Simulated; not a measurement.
**TiO2: Cu on a Ti site**

Aim: put Cu on a Ti site into a supercell of TiO2, relax it, and see where its spin, its levels and any extra charge sit.

Method: DFT PBE, scalar-relativistic, plane waves, PAW.

### Step 1. The structure to begin with

Symmetry: P1, No. 1, triclinic system. Conventional cell: a = 2.968 Å, b = 4.708 Å, c = 7.241 Å, α = 88.08°, β = 78.18°, γ = 90.00°. Ti (site symmetry 1) is surrounded by 6 O at 1.95 to 1.98 Å. Ti (site symmetry 1) has 6 O at 1.96 to 1.97 Å as nearest neighbours. O (site symmetry 1) is surrounded by 3 Ti at 1.96 Å. O (site symmetry 1) has 3 Ti at 1.95 to 1.98 Å as nearest neighbours. O (site symmetry 1) has 3 Ti at 1.97 Å as nearest neighbours. Only part of the 9 independent sites is listed.

As a file:

```cif
data_structure
_symmetry_space_group_name_H-M 'P 1'
_symmetry_Int_Tables_number 1
_cell_length_a 8.9048
_cell_length_b 9.4152
_cell_length_c 7.2412
_cell_angle_alpha 88.082
_cell_angle_beta 78.178
_cell_angle_gamma 89.997
_cell_volume 593.88
loop_
_atom_site_label
_atom_site_type_symbol
_atom_site_fract_x
_atom_site_fract_y
_atom_site_fract_z
_atom_site_occupancy
Ti1 Ti 0.22057 0.26024 0.68450 1
Ti2 Ti 0.22057 0.76024 0.68450 1
Ti3 Ti 0.55390 0.26024 0.68450 1
Ti4 Ti 0.55390 0.76024 0.68450 1
Ti5 Ti 0.88724 0.26024 0.68450 1
Ti6 Ti 0.88724 0.76024 0.68450 1
Ti7 Ti 0.11488 0.24013 0.31696 1
Ti8 Ti 0.11488 0.74013 0.31696 1
Ti9 Ti 0.44821 0.24013 0.31696 1
Ti10 Ti 0.44821 0.74013 0.31696 1
Ti11 Ti 0.78155 0.24013 0.31696 1
Ti12 Ti 0.78155 0.74013 0.31696 1
Ti13 Ti 0.00112 0.00019 0.00070 1
Ti14 Ti 0.00112 0.50019 0.00070 1
Ti15 Ti 0.33446 0.00019 0.00070 1
Ti16 Ti 0.33446 0.50019 0.00070 1
Ti17 Ti 0.66779 0.00019 0.00070 1
Ti18 Ti 0.66779 0.50019 0.00070 1
O1 O 0.18934 0.40765 0.87283 1
O2 O 0.18934 0.90765 0.87283 1
O3 O 0.52268 0.40765 0.87283 1
O4 O 0.52268 0.90765 0.87283 1
O5 O 0.85601 0.40765 0.87283 1
O6 O 0.85601 0.90765 0.87283 1
O7 O 0.07647 0.35150 0.54951 1
O8 O 0.07647 0.85150 0.54951 1
O9 O 0.40980 0.35150 0.54951 1
O10 O 0.40980 0.85150 0.54951 1
O11 O 0.74314 0.35150 0.54951 1
O12 O 0.74314 0.85150 0.54951 1
O13 O 0.30217 0.34592 0.19517 1
O14 O 0.30217 0.84592 0.19517 1
O15 O 0.63550 0.34592 0.19517 1
O16 O 0.63550 0.84592 0.19517 1
O17 O 0.96883 0.34592 0.19517 1
O18 O 0.96883 0.84592 0.19517 1
O19 O 0.03374 0.15448 0.80624 1
O20 O 0.03374 0.65448 0.80624 1
O21 O 0.36708 0.15448 0.80624 1
O22 O 0.36708 0.65448 0.80624 1
O23 O 0.70041 0.15448 0.80624 1
O24 O 0.70041 0.65448 0.80624 1
O25 O 0.25931 0.14886 0.45188 1
O26 O 0.25931 0.64886 0.45188 1
O27 O 0.59264 0.14886 0.45188 1
O28 O 0.59264 0.64886 0.45188 1
O29 O 0.92597 0.14886 0.45188 1
O30 O 0.92597 0.64886 0.45188 1
O31 O 0.14668 0.09272 0.12854 1
O32 O 0.14668 0.59272 0.12854 1
O33 O 0.48001 0.09272 0.12854 1
O34 O 0.48001 0.59272 0.12854 1
O35 O 0.81335 0.09272 0.12854 1
O36 O 0.81335 0.59272 0.12854 1
```

The runs take a perfect supercell of 54 atoms; the defect goes to fractional position (0.221, 0.260, 0.684).

### Step 2. The perfect supercell

Contents of input.yaml:

```yaml
crystal:
  lattice:
    - [8.904794, 0.0, 0.0]
    - [0.000416, 9.415214, 0.0]
    - [1.48357, 0.242353, 7.083465]
  atoms:
    - { symbol: Ti, position: [0.220569, 0.260237, 0.684496] }
    - { symbol: Ti, position: [0.220569, 0.760237, 0.684496] }
    - { symbol: Ti, position: [0.553903, 0.260237, 0.684496] }
    - { symbol: Ti, position: [0.553903, 0.760237, 0.684496] }
    - { symbol: Ti, position: [0.887236, 0.260237, 0.684496] }
    - { symbol: Ti, position: [0.887236, 0.760237, 0.684496] }
    - { symbol: Ti, position: [0.11488, 0.24013, 0.31696] }
    - { symbol: Ti, position: [0.11488, 0.74013, 0.31696] }
    - { symbol: Ti, position: [0.448213, 0.24013, 0.31696] }
    - { symbol: Ti, position: [0.448213, 0.74013, 0.31696] }
    - { symbol: Ti, position: [0.781547, 0.24013, 0.31696] }
    - { symbol: Ti, position: [0.781547, 0.74013, 0.31696] }
    - { symbol: Ti, position: [0.001124, 0.000194, 0.000703] }
    - { symbol: Ti, position: [0.001124, 0.500194, 0.000703] }
    - { symbol: Ti, position: [0.334457, 0.000194, 0.000703] }
    - { symbol: Ti, position: [0.334457, 0.500194, 0.000703] }
    - { symbol: Ti, position: [0.667791, 0.000194, 0.000703] }
    - { symbol: Ti, position: [0.667791, 0.500194, 0.000703] }
    - { symbol: O, position: [0.189342, 0.40765, 0.872827] }
    - { symbol: O, position: [0.189342, 0.90765, 0.872827] }
    - { symbol: O, position: [0.522675, 0.40765, 0.872827] }
    - { symbol: O, position: [0.522675, 0.90765, 0.872827] }
    - { symbol: O, position: [0.856009, 0.40765, 0.872827] }
    - { symbol: O, position: [0.856009, 0.90765, 0.872827] }
    - { symbol: O, position: [0.076469, 0.351504, 0.549515] }
    - { symbol: O, position: [0.076469, 0.851504, 0.549515] }
    - { symbol: O, position: [0.409802, 0.351504, 0.549515] }
    - { symbol: O, position: [0.409802, 0.851504, 0.549515] }
    - { symbol: O, position: [0.743136, 0.351504, 0.549515] }
    - { symbol: O, position: [0.743136, 0.851504, 0.549515] }
    - { symbol: O, position: [0.302166, 0.345918, 0.195172] }
    - { symbol: O, position: [0.302166, 0.845918, 0.195172] }
    - { symbol: O, position: [0.635499, 0.345918, 0.195172] }
    - { symbol: O, position: [0.635499, 0.845918, 0.195172] }
    - { symbol: O, position: [0.968832, 0.345918, 0.195172] }
    - { symbol: O, position: [0.968832, 0.845918, 0.195172] }
    - { symbol: O, position: [0.033745, 0.154477, 0.806243] }
    - { symbol: O, position: [0.033745, 0.654477, 0.806243] }
    - { symbol: O, position: [0.367079, 0.154477, 0.806243] }
    - { symbol: O, position: [0.367079, 0.654477, 0.806243] }
    - { symbol: O, position: [0.700412, 0.154477, 0.806243] }
    - { symbol: O, position: [0.700412, 0.654477, 0.806243] }
    - { symbol: O, position: [0.259309, 0.148864, 0.451878] }
    - { symbol: O, position: [0.259309, 0.648864, 0.451878] }
    - { symbol: O, position: [0.592642, 0.148864, 0.451878] }
    - { symbol: O, position: [0.592642, 0.648864, 0.451878] }
    - { symbol: O, position: [0.925975, 0.148864, 0.451878] }
    - { symbol: O, position: [0.925975, 0.648864, 0.451878] }
    - { symbol: O, position: [0.146679, 0.092719, 0.128539] }
    - { symbol: O, position: [0.146679, 0.592719, 0.128539] }
    - { symbol: O, position: [0.480013, 0.092719, 0.128539] }
    - { symbol: O, position: [0.480013, 0.592719, 0.128539] }
    - { symbol: O, position: [0.813346, 0.092719, 0.128539] }
    - { symbol: O, position: [0.813346, 0.592719, 0.128539] }
basis:
  ecutwfc: 420
  fft_grid_basis: typed
kpoints:
  mp_grid: { grid: [2, 1, 2] }
hamiltonian:
  xc: pbe
  pseudopotentials: { kind: paw }
scf:
  occupations: { method: gaussian, width: 0.05 }
output:
  forces: true
  stress: false
  eigenvalues: true
  bader: false
  write_density: true
  volumetric_format: npy
```

On the command line:

```
$ dft run input.yaml --threads 8 --pin off --max-ram 16384MiB --backend cpu --events-out ev --progress --plain --runs-dir out
```

The program printed, shortened:

```text
Warning: the atoms were moved onto the symmetric positions of the space group found under crystal.symmetry.tolerance 1.0e-5 (fractional; no operation is sought that the atoms, as they stand in a round, miss by more than twice it, and no atom is moved by as much as it), and the run uses [...]
Warning: RAYON_NUM_THREADS=8 ignored (pool sized by the plan → 8); use --threads N
[...]
Pseudopotentials: kind: paw
Pseudopotential: Ti, paw, valence charge 12, recommended cutoff 420 eV (normal), Ti.paw
Pseudopotential: O, paw, valence charge 6, recommended cutoff 420 eV (normal), O.paw
Functional definition: PBE
[...]
Crystal: 54 atoms, lattice volume = 593.882 Å³
Basis set: ecut = 420 eV, 11597 PW (Γ), exchange–correlation on 120×128×100 points (8 copies of the dense FFT grid, shifted against one another)
[...]
k-points: 4
[...]
SCF iter   1: F=—  HF=-65494.429739 eV  |F-HF|=—  |Δ(HF+E_count)|=         —  Δρ=3.32e-3  dr2=4.99e-2  ethr=1.77e-3  ⟨swp⟩=5.0  Hψ=4088  notcnv=0
[...]
SCF iter  10: F=-65494.436196 eV  HF=-65494.436196 eV  |F-HF|=1.11e-8  |Δ(HF+E_count)|=   7.18e-8  Δρ=1.56e-6  dr2=1.61e-8  ethr=2.31e-11  ⟨swp⟩=8.2  Hψ=3527  notcnv=0
[...]
SCF converged after 10 iterations
Free energy (F): -65494.436196 eV
[...]
E sigma→0 (E₀):  -65494.436196 eV
Fermi energy:    9.054569 eV
[...]
--- Forces (eV/Å), atoms counted from 1 ---
  atom   1  Ti     0.00023895    -0.01200490    -0.09668823
  atom   2  Ti     0.00023895    -0.01200490    -0.09668823
  atom   3  Ti     0.00023895    -0.01200490    -0.09668823
  atom   4  Ti     0.00023895    -0.01200490    -0.09668823
  atom   5  Ti     0.00023895    -0.01200490    -0.09668823
  atom   6  Ti     0.00023895    -0.01200490    -0.09668823
  atom   7  Ti     0.00389185     0.01527241     0.09296514
  atom   8  Ti     0.00389185     0.01527241     0.09296514
[...]
--- Band table (eV) ---
[...]
```

Run time: 6 s. Hardware: 8 threads of Arm Neoverse V2, shared host; peak memory 3 GiB.

### Step 3. Relaxing the defect cell

Atoms within 3.2 Å of the site are nudged at random by about 0.03 Å and given small starting moments, so that symmetry and spin can break.

Edit input.yaml of step 2 so:

```diff
@@ -6,11 +6,11 @@
   atoms:
-    - { symbol: Ti, position: [0.220569, 0.260237, 0.684496] }
+    - { symbol: Cu, position: [0.2213155757, 0.2542153399, 0.6850994155], spin: 0.5 }
     - { symbol: Ti, position: [0.220569, 0.760237, 0.684496] }
-    - { symbol: Ti, position: [0.553903, 0.260237, 0.684496] }
+    - { symbol: Ti, position: [0.5539671467, 0.2634327322, 0.6811575561] }
     - { symbol: Ti, position: [0.553903, 0.760237, 0.684496] }
-    - { symbol: Ti, position: [0.887236, 0.260237, 0.684496] }
+    - { symbol: Ti, position: [0.8861253041, 0.2601552566, 0.6850460555] }
     - { symbol: Ti, position: [0.887236, 0.760237, 0.684496] }
-    - { symbol: Ti, position: [0.11488, 0.24013, 0.31696] }
+    - { symbol: Ti, position: [0.1157128023, 0.2451774895, 0.3174575461] }
     - { symbol: Ti, position: [0.11488, 0.74013, 0.31696] }
-    - { symbol: Ti, position: [0.448213, 0.24013, 0.31696] }
+    - { symbol: Ti, position: [0.4480180098, 0.2360577195, 0.3145975479] }
     - { symbol: Ti, position: [0.448213, 0.74013, 0.31696] }
@@ -24,3 +24,3 @@
     - { symbol: Ti, position: [0.667791, 0.500194, 0.000703] }
-    - { symbol: O, position: [0.189342, 0.40765, 0.872827] }
+    - { symbol: O, position: [0.1887786456, 0.4091910709, 0.8711129618], spin: 0.5 }
     - { symbol: O, position: [0.189342, 0.90765, 0.872827] }
@@ -30,5 +30,5 @@
     - { symbol: O, position: [0.856009, 0.90765, 0.872827] }
-    - { symbol: O, position: [0.076469, 0.351504, 0.549515] }
+    - { symbol: O, position: [0.0738005484, 0.3547037768, 0.5494171328], spin: 0.5 }
     - { symbol: O, position: [0.076469, 0.851504, 0.549515] }
-    - { symbol: O, position: [0.409802, 0.351504, 0.549515] }
+    - { symbol: O, position: [0.4063082764, 0.3514767934, 0.5461819855], spin: 0.5 }
     - { symbol: O, position: [0.409802, 0.851504, 0.549515] }
@@ -42,5 +42,5 @@
     - { symbol: O, position: [0.968832, 0.845918, 0.195172] }
-    - { symbol: O, position: [0.033745, 0.154477, 0.806243] }
+    - { symbol: O, position: [0.0305756477, 0.1588682409, 0.8166089106], spin: 0.5 }
     - { symbol: O, position: [0.033745, 0.654477, 0.806243] }
-    - { symbol: O, position: [0.367079, 0.154477, 0.806243] }
+    - { symbol: O, position: [0.3700802173, 0.1527338088, 0.8015355681], spin: 0.5 }
     - { symbol: O, position: [0.367079, 0.654477, 0.806243] }
@@ -48,3 +48,3 @@
     - { symbol: O, position: [0.700412, 0.654477, 0.806243] }
-    - { symbol: O, position: [0.259309, 0.148864, 0.451878] }
+    - { symbol: O, position: [0.2524139883, 0.1553492578, 0.4514365982], spin: 0.5 }
     - { symbol: O, position: [0.259309, 0.648864, 0.451878] }
@@ -60,2 +60,4 @@
     - { symbol: O, position: [0.813346, 0.592719, 0.128539] }
+magnetization:
+  spin_polarized: true
 basis:
@@ -73,5 +75,10 @@
   stress: false
-  eigenvalues: true
+  eigenvalues: false
   bader: false
-  write_density: true
+  write_density: false
   volumetric_format: npy
+  populations: true
+relax:
+  adjacent_minimum: "off"
+  max_steps: 30
+  f_tol: 0.05
```

On the command line:

```
$ dft run input.yaml --threads 8 --pin off --max-ram 16384MiB --backend cpu --events-out ev --progress --plain --runs-dir out
```

The program printed:

```text
settings of this run that can trade accuracy for cost: output.eigenvalues: false. Do not mix this run's numbers with those of runs without the same settings; the input reference describes each key
Warning: RAYON_NUM_THREADS=8 ignored (pool sized by the plan → 8); use --threads N
Engine: dft, aarch64-unknown-linux-gnu
Pseudopotentials: kind: paw
Pseudopotential: Cu, paw, valence charge 19, recommended cutoff 420 eV (normal), Cu.paw
Pseudopotential: Ti, paw, valence charge 12, recommended cutoff 420 eV (normal), Ti.paw
Pseudopotential: O, paw, valence charge 6, recommended cutoff 420 eV (normal), O.paw
Functional definition: PBE
  parameter kappa = 0.804
  parameter beta = 0.06672455060314922
  exchange = pbe_x(kappa = kappa, mu = beta*pi^2/3)
  correlation = pbe_c(beta = beta)
Crystal: 54 atoms, lattice volume = 593.882 Å³
Basis set: ecut = 420 eV, 11597 PW (Γ), exchange–correlation on 120×128×100 points (8 copies of the dense FFT grid, shifted against one another)
Bands: 276, of which v1, the nominal top of the filled ones, is band 220 counted from 1 (219 counted from 0)
Symmetry: 1 space group operations
Space group: P1 (ITA 1), of the structure as read, at distance tolerance 8.4e-5 Å
Magnetic group: BNS 1.1 (UNI 1), of the structure as read, at distance tolerance 8.4e-5 Å
k-points: 4
Non-local potential: Cu, projectors of the file, l = 0: 3, l = 1: 2, l = 2: 3, l = 3: 1
Non-local potential: Ti, projectors of the file, l = 0: 3, l = 1: 2, l = 2: 3, l = 3: 1
Non-local potential: O, projectors of the file, l = 0: 2, l = 1: 2, l = 2: 1
PAW form: soft (Blöchl's): semilocal exchange-correlation on the pseudo side does not see the compensation charge
PAW one-centre angular grid: Cu, 590 points (default); XC on 64 Gauss nodes
PAW one-centre angular grid: Ti, 590 points (default); XC on 64 Gauss nodes
PAW one-centre angular grid: O, 110 points (default); XC on 64 Gauss nodes
Initial density: superposition of atomic densities (chi_scale 0.1, normalization cell, long waves kept (reshape's long-wave potential 0.07 eV rms))
Starting moments: Σ|m| = 3.5 μB on 7 of 54 sites
Initial wavefunctions: pseudopotential atomic-orbital guess
Functional: x = pbe(κ = 0.804, μ = 0.2195149727645171), c = pbe(β = 0.06672455060314922)
SCF iter   1: F=—  HF=-69610.187429 eV  |F-HF|=—  |Δ(HF+E_count)|=         —  Δρ=3.78e-2 (↑3.78e-2 ↓3.55e-2)  dr2=4.28e1  dr2_m=5.29e-1  M=0.991 μB ∫|m|=1.967 μB  β_m=0.30  ethr=3.10e-3  ⟨swp⟩=5.2  Hψ=7607  notcnv=0
Mixer restart at iter 1: flushing history
preconditioner: auto → Resta (q_TF=auto, 2.594 Å⁻¹)  ε∞=8.8  [insulator: Δε(μ)=0.143 eV  Ē_g=9.370 eV  σ=0.050 eV  W_gap=0.96  n_scr=172 (ndim 8)  ℏωp=26.2 eV  f_vac=0.006  D(μ)=0.94/eV (n_scr^D=0)  ε∞_Penn≈8.8]
spin=Collinear: Resta preconditioning applied to the charge; magnetization (m = ρ↑ − ρ↓) channel mixes plain (no charge-response kernel on spin).
SCF iter   2: F=—  HF=-69604.635856 eV  |F-HF|=—  |Δ(HF+E_count)|=    5.55e0  Δρ=2.33e-2 (↑2.33e-2 ↓2.31e-2)  dr2=1.44e1  dr2_m=3.38e-1  M=1.000 μB ∫|m|=1.696 μB  β_m=0.44  ethr=3.10e-3  ⟨swp⟩=2.6  Hψ=3483  notcnv=0  defer=388
SCF iter   3: F=—  HF=-69608.206534 eV  |F-HF|=—  |Δ(HF+E_count)|=    3.57e0  Δρ=3.46e-2 (↑2.07e-2 ↓3.46e-2)  dr2=1.56e1  dr2_m=4.26e-1  M=1.000 μB ∫|m|=1.313 μB  β_m=0.41  ethr=3.10e-3  ⟨swp⟩=2.5  Hψ=4363  notcnv=0  defer=397
SCF iter   4: F=—  HF=-69609.900618 eV  |F-HF|=—  |Δ(HF+E_count)|=    1.69e0  Δρ=1.52e-2 (↑1.52e-2 ↓1.20e-2)  dr2=4.04e0  dr2_m=6.38e-2  M=1.269 μB ∫|m|=1.484 μB  β_m=0.42  ethr=3.10e-3  ⟨swp⟩=2.5  Hψ=4200  notcnv=0  defer=391
SCF iter   5: F=—  HF=-69610.296794 eV  |F-HF|=—  |Δ(HF+E_count)|=   3.96e-1  Δρ=5.90e-3 (↑5.20e-3 ↓5.90e-3)  dr2=6.38e-1  dr2_m=3.44e-2  M=1.000 μB ∫|m|=1.206 μB  β_m=0.47  ethr=9.20e-4  ⟨swp⟩=2.0  Hψ=4344  notcnv=0  defer=400
SCF iter   6: F=—  HF=-69610.267950 eV  |F-HF|=—  |Δ(HF+E_count)|=   2.88e-2  Δρ=3.40e-3 (↑3.40e-3 ↓2.46e-3)  dr2=2.40e-1  dr2_m=6.97e-3  M=1.012 μB ∫|m|=1.198 μB  β_m=0.57  ethr=1.45e-4  ⟨swp⟩=2.0  Hψ=3121  notcnv=0  defer=400
[... 125 lines left out ...]
    - { symbol: O, position: [0.3987751161339215, 0.3463942137952098, 0.5536085391818621] }
    - { symbol: O, position: [0.4095321374830523, 0.8525969387428731, 0.5486297172098353] }
    - { symbol: O, position: [0.7427239245039442, 0.35465676796999485, 0.551848635331628] }
    - { symbol: O, position: [0.7431220196551833, 0.8524014674600767, 0.5486139334503] }
    - { symbol: O, position: [0.3024446494235962, 0.346696361128163, 0.19772356736618282] }
    - { symbol: O, position: [0.3020485127762357, 0.847458183651153, 0.19507642448375587] }
    - { symbol: O, position: [0.6321709872451168, 0.34897773546652744, 0.20005321367409604] }
    - { symbol: O, position: [0.6351801742534342, 0.8485442755644916, 0.19602895902356007] }
    - { symbol: O, position: [0.9686337403740563, 0.3500595882255747, 0.20279223211518213] }
    - { symbol: O, position: [0.9680061144584641, 0.8479103392135016, 0.19602383793827757] }
    - { symbol: O, position: [0.03366996624675095, 0.15505110458710075, 0.8048710612743961] }
    - { symbol: O, position: [0.03347005366237438, 0.6546922104703021, 0.8044408437769873] }
    - { symbol: O, position: [0.3674715670373781, 0.15466303087668615, 0.8040910345947635] }
    - { symbol: O, position: [0.36691222043065774, 0.6544364323833561, 0.804265483147782] }
    - { symbol: O, position: [0.6997316353956884, 0.15514243845063047, 0.804846141850813] }
    - { symbol: O, position: [0.7003624043067053, 0.6550993151994853, 0.8055601939715693] }
    - { symbol: O, position: [0.2601868706777905, 0.13942974735753963, 0.4445036106451754] }
    - { symbol: O, position: [0.25905018200622887, 0.6485973920171171, 0.4512605409536755] }
    - { symbol: O, position: [0.5941057238223816, 0.149869973957931, 0.4521659531158614] }
    - { symbol: O, position: [0.592139916029637, 0.6482623313712429, 0.4522309743405287] }
    - { symbol: O, position: [0.9241826396423299, 0.14963955696945916, 0.45269661410854883] }
    - { symbol: O, position: [0.9260477882419078, 0.6479808176853905, 0.45156244949708374] }
    - { symbol: O, position: [0.14687122607442488, 0.0938163487897961, 0.1283721721720286] }
    - { symbol: O, position: [0.14685253127350814, 0.5959350181847538, 0.12801171504826478] }
    - { symbol: O, position: [0.4791974009438454, 0.09392504294558471, 0.12622986751229356] }
    - { symbol: O, position: [0.48017495857990816, 0.5951387401369481, 0.129574633114169] }
    - { symbol: O, position: [0.8138188503510341, 0.0964604003290562, 0.1256637858935778] }
    - { symbol: O, position: [0.8115861315304916, 0.5949531095784101, 0.12975491517226811] }
--- Löwdin populations: 54 sites ---
  site symbol       q [e]    m [muB]
     0     Cu     17.5565     0.2976
     1     Ti     10.6489    -0.0000
     2     Ti     10.6382     0.0086
     3     Ti     10.6485     0.0000
     4     Ti     10.6364     0.0081
     5     Ti     10.6494     0.0001
     6     Ti     10.6414    -0.0165
     7     Ti     10.6502     0.0009
     8     Ti     10.6460    -0.0162
     9     Ti     10.6502     0.0001
    10     Ti     10.6505    -0.0005
    11     Ti     10.6500     0.0001
    12     Ti     10.6313     0.0015
    13     Ti     10.6358     0.0073
    14     Ti     10.6308     0.0001
    15     Ti     10.6350     0.0068
    16     Ti     10.6268     0.0006
    17     Ti     10.6271     0.0001
    18      O      6.6357     0.0708
    19      O      6.6403     0.0016
    20      O      6.6521     0.0037
    21      O      6.6460    -0.0012
    22      O      6.6523     0.0034
    23      O      6.6442    -0.0004
    24      O      6.6115     0.0840
    25      O      6.6042     0.0021
    26      O      6.6119     0.0781
    27      O      6.6046     0.0006
    28      O      6.6112     0.0080
    29      O      6.6070    -0.0000
    30      O      6.6548     0.0039
    31      O      6.6585    -0.0007
    32      O      6.6657    -0.0030
    33      O      6.6651     0.0003
    34      O      6.6646    -0.0027
    35      O      6.6594    -0.0003
    36      O      6.6740     0.0057
    37      O      6.6636     0.0000
    38      O      6.6731     0.0065
    39      O      6.6646    -0.0001
    40      O      6.6590     0.0051
    41      O      6.6643    -0.0002
    42      O      6.5936     0.3899
    43      O      6.5948     0.0006
    44      O      6.6053     0.0001
    45      O      6.6049    -0.0002
    46      O      6.6032     0.0005
    47      O      6.6027     0.0006
    48      O      6.6400     0.0155
    49      O      6.6458     0.0073
    50      O      6.6456     0.0149
    51      O      6.6512     0.0020
    52      O      6.6525    -0.0001
    53      O      6.6514     0.0016
  spilling = 0.003572 (of n_electrons = 439.000000)
settings of this run that can trade accuracy for cost: output.eigenvalues: false. Do not mix this run's numbers with those of runs without the same settings; the input reference describes each key
```

Run time: 2.4 min. Hardware: 8 threads of Arm Neoverse V2, shared host; peak memory 5.1 GiB.

| step | energy from step 1 (eV) | largest force component (eV/Å) |
| --- | --- | --- |
| 1 | 0.000 | 1.164 |
| 2 | -0.173 | 0.585 |
| 3 | -0.290 | 0.205 |
| 4 | -0.311 | 0.184 |
| 5 | -0.304 | 0.228 |
| 6 | -0.328 | 0.061 |
| 7 | -0.328 | 0.066 |
| 8 | -0.331 | 0.039 |

(Part 1 of 4 ends here.)
